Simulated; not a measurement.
# GeH₂S₂: reading failed and doubtful runs

Aim: try 3 inputs for GeH₂S₂ as typed, read how each ends, and find what has to change.

The runs use an electronic-structure code, Gaussian basis; the settings change from run to run.

## 1. The geometry

The geometry comes from an earlier relaxation with PBE0-D4 in a triple-zeta def2 set; it is a stationary point.

SMILES `[SH][Ge][SH]`, 5 atoms, charge 0, spin multiplicity 1.

Atoms are counted from 1 here; the program's logs count them from 0.

Bond lengths: S1–Ge2 2.244 Å, S1–H4 1.343 Å, Ge2–S3 2.244 Å, S3–H5 1.343 Å. Angles: Ge2–S1–H4 100.7°, S1–Ge2–S3 102.9°, Ge2–S3–H5 100.7°.

## 2. Input 1

File in.yaml:

```yaml
crystal:
  periodic: [false, false, false]
  atoms:
    - {symbol: S, position_ang: [-1.585534, -0.528308, -0.565792]}
    - {symbol: Ge, position_ang: [-0.667819, 1.426520, 0.044230]}
    - {symbol: S, position_ang: [1.438941, 0.852872, 0.562091]}
    - {symbol: H, position_ang: [-0.541100, -1.356834, -0.403291]}
    - {symbol: H, position_ang: [1.405312, -0.467950, 0.321261]}
basis:
  gaussian: {orbitals: cc-pVTZ}
magnetization: {spin_polarized: true, initial_magnetization: 1}
hamiltonian: {xc: {name: wB97X-V}}
scf: {lower_state_search: off}
output: {forces: true}
```

On the command line:

```bash
> dft run in.yaml --threads 4 --pin off --events-out ev --progress --plain --max-ram 10444MiB
```

The log of the run:

```text
Error: a molecule whose nuclei and cores have a total charge of 66 cannot have a net charge of 0 together with 1 unpaired electrons
```

Wall time 0.05 s (4 threads of Intel Xeon Platinum 8259CL at 2.50GHz, shared host).

What is wrong: Refused before any calculation. The number of unpaired electrons doesn't fit the electron count. Cure: make charge and initial_magnetization agree: an even electron count takes an even number of unpaired electrons.

## 3. Input 2

File in.yaml:

```yaml
crystal:
  periodic: [false, false, false]
  atoms:
    - {symbol: S, position_ang: [-1.585534, -0.528308, -0.565792]}
    - {symbol: Ge, position_ang: [-0.667819, 1.426520, 0.044230]}
    - {symbol: S, position_ang: [1.438941, 0.852872, 0.562091]}
    - {symbol: H, position_ang: [-0.541100, -1.356834, -0.403291]}
    - {symbol: H, position_ang: [1.405312, -0.467950, 0.321261]}
basis:
  gaussian: {orbitals: def2-TZVPPP, point_charges: [{charge: -1.00, position_ang: [4.449, 0.566, 0.144]}]}
hamiltonian: {xc: {name: B2GP-PLYP}}
```

Same command.

The log of the run:

```text
Error: <dir> can't be read: No such file or directory (os error 2)
```

It took 0.05 s on 4 threads of Intel Xeon Platinum 8259CL at 2.50GHz, shared host.

What is wrong: The program refused the input before any cycle. It says: «<dir> can't be read: No such file or directory (os error 2)» No basis of that name is known. The cure: choose a basis that the program's library holds for every element.

## 4. Input 3

File in.yaml:

```yaml
crystal:
  periodic: [false, false, false]
  atoms:
    - {symbol: S, position_ang: [-2.996226, -0.998358, -1.069192]}
    - {symbol: Ge, position_ang: [-1.261996, 2.695733, 0.083583]}
    - {symbol: S, position_ang: [2.719205, 1.611694, 1.062199]}
    - {symbol: H, position_ang: [-1.022531, -2.564046, -0.762109]}
    - {symbol: H, position_ang: [2.655657, -0.884298, 0.607095]}
basis:
  gaussian: {orbitals: def2-SVPD}
hamiltonian: {xc: {name: PBEsol}, dispersion: d3bjatm}
```

Same command.

The log of the run (excerpt; [...] marks lines left out):

```text
Functional definition: PBEsol
  name "PBEsol"
  cite "Perdew et al., Phys. Rev. Lett. 100, 136406 (2008) doi:10.1103/PhysRevLett.100.136406"
  cite "Perdew, Burke & Ernzerhof, Phys. Rev. Lett. 77, 3865 (1996) doi:10.1103/PhysRevLett.77.3865"
  parent pbesol
[...]
1077 factors; their error is unknown
[...]
mean field -78102.36520884 eV, -2870.2089817403 hartree, gradient 1.0e-5 eV, S^2 0.000000; 6 other end points of the search recorded, 0 dependent functions left out
reference -78102.36526681 eV, -2870.2089838706 hartree; 33, 33 occupied and 75, 75 virtual orbitals, 1077 factors
Total energy: -78102.41427272 eV, -2870.2107848046 hartree
```

Run time: 3.4 s. Hardware: 4 threads of Intel Xeon Platinum 8259CL at 2.50GHz, shared host.

What is wrong: It ended without an error, which proves nothing about the input. The coordinates are in bohr but typed as ångström. The shortest distance is 2.54 Å (S3–H5), against 1.34 Å in the relaxed molecule. Its energy is no property of the relaxed molecule. Cure: take the coordinates from the file in ångström.

## 5. How the tries ended

```tsv
input	level	ended	cause	time
1	wB97X-V/cc-pVTZ	refused	the number of unpaired electrons doesn't fit the electron count	0.05 s
2	B2GP-PLYP/def2-TZVPPP	refused	no basis of that name is known	0.05 s
3	PBEsol/def2-SVPD	converged	the coordinates are in bohr but typed as ångström	3.4 s
```

2 refused, 1 converged. A refusal costs next to no computing time. The dangerous case is the input that converges on a wrong geometry, charge, spin, basis or grid: often only a look at the input shows it.
